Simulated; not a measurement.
# BN: one atom moved over a plane, part 2 of 2

The task, for BN: map the energy of atom 1 (B) over a plane.

DFT LDA, scalar-relativistic, plane waves, PAW.

### Step 10. At p = 0.450, q = 0.000

Input file input.yaml:

```yaml
crystal:
  lattice:
    - [2.5539396017, 0.0, 0.0]
    - [-1.2769698009, 2.2117765748, 0.0]
    - [0.0, 0.0, 4.226855]
  atoms:
    - { symbol: B, position: [0.7683948442, 0.5367896883, 0.999724] }
    - { symbol: B, position: [0.3333333333, 0.6666666667, 0.499724] }
    - { symbol: "N", position: [0.6666666667, 0.3333333333, 0.625276] }
    - { symbol: "N", position: [0.3333333333, 0.6666666667, 0.125276] }
basis:
  ecutwfc: 420
kpoints:
  mp_grid: { grid: [12, 12, 6] }
hamiltonian:
  xc: lda
scf:
  occupations: { method: gaussian, width: 0.05 }
output:
  forces: true
  stress: true
  eigenvalues: true
```

Command:

```bash
$ dft run input.yaml --threads 1 --pin off --max-ram 1228MiB --backend cpu --events-out ev --progress --plain --runs-dir out
```

The log of the run, shortened:

```text
Warning: RAYON_NUM_THREADS=1 ignored (pool sized by the plan → 1); use --threads N
[...]
Pseudopotentials: kind: paw
Pseudopotential: B, paw, valence charge 3, recommended cutoff 420 eV (normal), B.paw
Pseudopotential: N, paw, valence charge 5, recommended cutoff 420 eV (normal), N.paw
Functional definition: SPW92
[...]
Crystal: 4 atoms, lattice volume = 23.876 Å³
Basis set: ecut = 420 eV, 465 PW (Γ)
Bands: 12, of which v1, the nominal top of the filled ones, is band 8 counted from 1 (7 counted from 0)
Symmetry: 2 space group operations
Space group: Cm (ITA 8), of the structure as read, at distance tolerance 2.9e-5 Å
k-points: 242 of 864 (time reversal used)
[...]
SCF iter   1: F=—  HF=-1051.416581 eV  |F-HF|=—  |Δ(HF+E_count)|=         —  Δρ=8.92e-3  dr2=1.47e-2  ethr=1.77e-3  ⟨swp⟩=5.7  Hψ=15716  notcnv=0
[...]
SCF iter   6: F=-1051.412018 eV  HF=-1051.412018 eV  |F-HF|=1.44e-8  |Δ(HF+E_count)|=   3.76e-8  Δρ=1.89e-5  dr2=4.17e-8  ethr=6.25e-10  ⟨swp⟩=3.3  Hψ=12518  notcnv=0
[...]
SCF converged after 6 iterations
Free energy (F): -1051.412018 eV
[...]
E sigma→0 (E₀):  -1051.412018 eV
Fermi energy:    13.434257 eV
[...]
--- Forces (eV/Å), atoms counted from 1 ---
  atom   1  B      0.00000000    -4.27406137    -2.57575776
  atom   2  B     -0.00000000     0.00905740    -0.13136536
  atom   3  N     -0.00000000     2.10385938     0.18552160
  atom   4  N     -0.00000000     2.16107169     2.52156667
[...]
--- Stress (GPa, compression-positive) ---
       -0.149012      -0.000000       0.000000
       -0.000000      15.578720     -11.444691
        0.000000     -11.444688      -7.587953
  P = ⅓ Tr σ = 2.6139 GPa (26.139 kbar)
--- Band table (eV; the first three rows and the last of 242) ---
  k-point 0: bands = ["-9.2348", "-5.1214", "0.1139", "6.4523", "9.5608", "10.1624", "10.7492", "12.0247", "18.2341", "18.8096", "20.2623", "20.6705"]
[...]
```

It took 7.6 s on 1 thread of an Arm CPU, shared host; peak memory 0.34 GiB.

### Step 11. p = 0.450, q = 0.450

Changes to input.yaml since step 10:

```diff
@@ -6,3 +6,3 @@
   atoms:
-    - { symbol: B, position: [0.7683948442, 0.5367896883, 0.999724] }
+    - { symbol: B, position: [0.7683948442, 0.5367896883, 1.1061861332] }
     - { symbol: B, position: [0.3333333333, 0.6666666667, 0.499724] }
```

Command:

```bash
$ dft run input.yaml --threads 1 --pin off --max-ram 1228MiB --backend cpu --events-out ev --progress --plain --runs-dir out
```

The log of the run, shortened:

```text
Warning: RAYON_NUM_THREADS=1 ignored (pool sized by the plan → 1); use --threads N
[...]
Pseudopotentials: kind: paw
Pseudopotential: B, paw, valence charge 3, recommended cutoff 420 eV (normal), B.paw
Pseudopotential: N, paw, valence charge 5, recommended cutoff 420 eV (normal), N.paw
Functional definition: SPW92
[...]
Crystal: 4 atoms, lattice volume = 23.876 Å³
Basis set: ecut = 420 eV, 465 PW (Γ)
Bands: 12, of which v1, the nominal top of the filled ones, is band 8 counted from 1 (7 counted from 0)
Symmetry: 2 space group operations
Space group: Cm (ITA 8), of the structure as read, at distance tolerance 2.9e-5 Å
k-points: 242 of 864 (time reversal used)
[...]
SCF iter   1: F=—  HF=-1048.822216 eV  |F-HF|=—  |Δ(HF+E_count)|=         —  Δρ=1.26e-2  dr2=2.98e-2  ethr=1.77e-3  ⟨swp⟩=6.6  Hψ=17736  notcnv=0
[...]
SCF iter   6: F=-1048.813557 eV  HF=-1048.813557 eV  |F-HF|=3.24e-10  |Δ(HF+E_count)|=   3.07e-8  Δρ=9.15e-6  dr2=5.72e-9  ethr=6.25e-10  ⟨swp⟩=5.5  Hψ=13737  notcnv=0
[...]
SCF converged after 6 iterations
Free energy (F): -1048.813557 eV
[...]
E sigma→0 (E₀):  -1048.813557 eV
Fermi energy:    12.786357 eV
[...]
--- Forces (eV/Å), atoms counted from 1 ---
  atom   1  B      0.00000000    -5.33620057    -5.40342562
  atom   2  B     -0.00000000     0.20001956     4.67611492
  atom   3  N     -0.00000000     0.49893931    -2.30284966
  atom   4  N     -0.00000000     4.63721936     3.03018306
[...]
--- Stress (GPa, compression-positive) ---
       59.464359       0.000000       0.000000
        0.000000      15.333116      -3.993469
        0.000000      -3.993470      19.950883
  P = ⅓ Tr σ = 31.5828 GPa (315.828 kbar)
--- Band table (eV; the first three rows and the last of 242) ---
  k-point 0: bands = ["-10.1608", "-4.8103", "0.1168", "2.7646", "9.5917", "10.8877", "11.2802", "11.7919", "16.8586", "19.8226", "19.9047", "20.6456"]
[...]
```

Wall time 7.9 s (1 thread of an Arm CPU, shared host); peak memory 0.34 GiB.

### Step 12. At p = -0.450, q = -0.225

Changes to input.yaml since step 11:

```diff
@@ -6,3 +6,3 @@
   atoms:
-    - { symbol: B, position: [0.7683948442, 0.5367896883, 1.1061861332] }
+    - { symbol: B, position: [0.5649384892, 0.1298769783, 0.9464929334] }
     - { symbol: B, position: [0.3333333333, 0.6666666667, 0.499724] }
```

Command:

```bash
$ dft run input.yaml --threads 1 --pin off --max-ram 1228MiB --backend cpu --events-out ev --progress --plain --runs-dir out
```

The log of the run, shortened:

```text
[...]
SCF converged after 7 iterations
Free energy (F): -1049.948904 eV
[...]
E sigma→0 (E₀):  -1049.948904 eV
Fermi energy:    13.598460 eV
[...]
--- Forces (eV/Å), atoms counted from 1 ---
  atom   1  B     -0.00000000     9.45591363     2.68991771
  atom   2  B      0.00000000    -0.35357584    -3.00755634
  atom   3  N      0.00000000    -1.57370885    -2.58234842
  atom   4  N      0.00000000    -7.52853123     2.89999835
[...]
--- Stress (GPa, compression-positive) ---
       12.486076      -0.000000       0.000000
       -0.000000      32.453869     -16.729886
        0.000000     -16.729889      15.142097
  P = ⅓ Tr σ = 20.0273 GPa (200.273 kbar)
--- Band table (eV; the first three rows and the last of 242) ---
  k-point 0: bands = ["-9.6884", "-5.1771", "-0.2211", "7.8255", "8.2369", "8.6060", "11.8514", "12.6598", "17.3613", "18.4717", "19.8334", "20.3405"]
[...]
```

It took 8.5 s on 1 thread of an Arm CPU, shared host; peak memory 0.34 GiB.

### Step 13. p = -0.450, q = 0.225

Changes to input.yaml since step 12:

```diff
@@ -6,3 +6,3 @@
   atoms:
-    - { symbol: B, position: [0.5649384892, 0.1298769783, 0.9464929334] }
+    - { symbol: B, position: [0.5649384892, 0.1298769783, 1.0529550666] }
     - { symbol: B, position: [0.3333333333, 0.6666666667, 0.499724] }
```

Command:

```bash
$ dft run input.yaml --threads 1 --pin off --max-ram 1228MiB --backend cpu --events-out ev --progress --plain --runs-dir out
```

The log of the run, shortened:

```text
Warning: RAYON_NUM_THREADS=1 ignored (pool sized by the plan → 1); use --threads N
[...]
Pseudopotentials: kind: paw
Pseudopotential: B, paw, valence charge 3, recommended cutoff 420 eV (normal), B.paw
Pseudopotential: N, paw, valence charge 5, recommended cutoff 420 eV (normal), N.paw
Functional definition: SPW92
[...]
Crystal: 4 atoms, lattice volume = 23.876 Å³
Basis set: ecut = 420 eV, 465 PW (Γ)
Bands: 12, of which v1, the nominal top of the filled ones, is band 8 counted from 1 (7 counted from 0)
Symmetry: 2 space group operations
Space group: Cm (ITA 8), of the structure as read, at distance tolerance 2.9e-5 Å
k-points: 242 of 864 (time reversal used)
[...]
SCF iter   1: F=—  HF=-1046.481425 eV  |F-HF|=—  |Δ(HF+E_count)|=         —  Δρ=1.06e-2  dr2=1.61e-2  ethr=1.77e-3  ⟨swp⟩=6.6  Hψ=17655  notcnv=0
[...]
SCF iter   6: F=-1046.471935 eV  HF=-1046.471935 eV  |F-HF|=1.37e-9  |Δ(HF+E_count)|=   1.04e-7  Δρ=1.26e-5  dr2=9.60e-9  ethr=6.25e-10  ⟨swp⟩=5.2  Hψ=13340  notcnv=0
[...]
SCF converged after 6 iterations
Free energy (F): -1046.471935 eV
[...]
E sigma→0 (E₀):  -1046.471935 eV
Fermi energy:    12.785349 eV
[...]
--- Forces (eV/Å), atoms counted from 1 ---
  atom   1  B     -0.00000000    34.20257164   -13.15233049
  atom   2  B      0.00000000    -0.09161695     2.75394152
  atom   3  N      0.00000000    -1.23738362    -0.52912215
  atom   4  N      0.00000000   -32.87364577    10.92748674
[...]
--- Stress (GPa, compression-positive) ---
       -3.472191      -0.000000       0.000000
       -0.000000     180.554194     -47.041391
        0.000000     -47.041378      17.536423
  P = ⅓ Tr σ = 64.8728 GPa (648.728 kbar)
--- Band table (eV; the first three rows and the last of 242) ---
  k-point 0: bands = ["-9.7500", "-5.2682", "-0.0647", "4.9277", "9.4985", "10.2686", "10.8086", "11.3331", "17.4262", "17.7052", "18.6697", "20.8513"]
[...]
```

It took 8.1 s on 1 thread of an Arm CPU, shared host; peak memory 0.34 GiB.

### Step 14. At p = -0.225, q = -0.450

Changes to input.yaml since step 13:

```diff
@@ -6,3 +6,3 @@
   atoms:
-    - { symbol: B, position: [0.5649384892, 0.1298769783, 1.0529550666] }
+    - { symbol: B, position: [0.6158025779, 0.2316051558, 0.8932618668] }
     - { symbol: B, position: [0.3333333333, 0.6666666667, 0.499724] }
```

Command:

```bash
$ dft run input.yaml --threads 1 --pin off --max-ram 1228MiB --backend cpu --events-out ev --progress --plain --runs-dir out
```

The log of the run, shortened:

```text
[...]
SCF converged after 6 iterations
Free energy (F): -1047.182374 eV
[...]
E sigma→0 (E₀):  -1047.182210 eV
Entropy (-TS):   -0.000327 eV (-0.082 meV/atom)
Fermi energy:    13.713370 eV
[...]
--- Forces (eV/Å), atoms counted from 1 ---
  atom   1  B      0.00000000    -1.70139462    30.85013563
  atom   2  B      0.00000000    -0.05859027    -5.91469338
  atom   3  N     -0.00000000     2.59809143   -20.55087973
  atom   4  N      0.00000000    -0.83812066    -4.38440804
[...]
--- Stress (GPa, compression-positive) ---
       13.132964       0.000000       0.000000
        0.000000      11.603796     -21.343330
        0.000000     -21.343314      96.354026
  P = ⅓ Tr σ = 40.3636 GPa (403.636 kbar)
--- Band table (eV; the first three rows and the last of 242) ---
  k-point 0: bands = ["-10.9819", "-4.2894", "-0.5617", "6.4994", "6.7840", "7.8801", "13.0115", "13.7804", "17.5985", "17.6553", "18.7236", "20.3721"]
[...]
```

Run time: 8.3 s. Hardware: 1 thread of an Arm CPU, shared host; peak memory 0.34 GiB.

### Step 15. The scan collected

Energy above the undisturbed cell in eV/cell; points alike by symmetry are filled in, and a dash was not computed:

```
 p \ q  -0.450  -0.225  0.000  0.225  0.450
-0.450   5.374   2.879  3.694  6.356  8.841
-0.225   5.645       –      –      –      –
 0.000   5.888       –  0.000      –  1.931
 0.225       –       –      –      –      –
 0.450   4.951       –  1.416      –  4.014
```

Pressure in GPa:

```
 p \ q  -0.450  -0.225  0.000  0.225  0.450
-0.450    37.5    20.0   35.3   64.9   88.6
-0.225    40.4       –      –      –      –
 0.000    43.4       –  -13.7      –    4.0
 0.225       –       –      –      –      –
 0.450    26.9       –    2.6      –   31.6
```

Gap on the mesh in eV:

| p \ q | -0.450 | -0.225 | 0.000 | 0.225 | 0.450 |
| --- | --- | --- | --- | --- | --- |
| -0.450 | 0.00 | 1.69 | 2.95 | 2.91 | 2.80 |
| -0.225 | 0.00 | – | – | – | – |
| 0.000 | 0.00 | – | 4.99 | – | 2.85 |
| 0.225 | – | – | – | – | – |
| 0.450 | 0.00 | – | 2.82 | – | 1.99 |

Where the gap reads zero, the mesh chosen for the insulator is on the coarse side.

### Step 16. What came out

What follows sums up all 2 parts.

| quantity | value |
| --- | --- |
| highest point | 8.841 eV/cell at (p, q) = (-0.450, 0.450) |
| lowest point away from the origin | 1.416 eV/cell at (0.450, 0.000) |

**Reading.** The undisturbed cell is the lowest computed point. The gap on the mesh runs from 0.00 to 4.99 eV over the map. The final runs have no spin polarisation, so no magnetic state was tried and one may lie lower. Where forces pass 15 eV/Å atoms stand far too close, the PAW spheres overlap strongly and those numbers are rough.
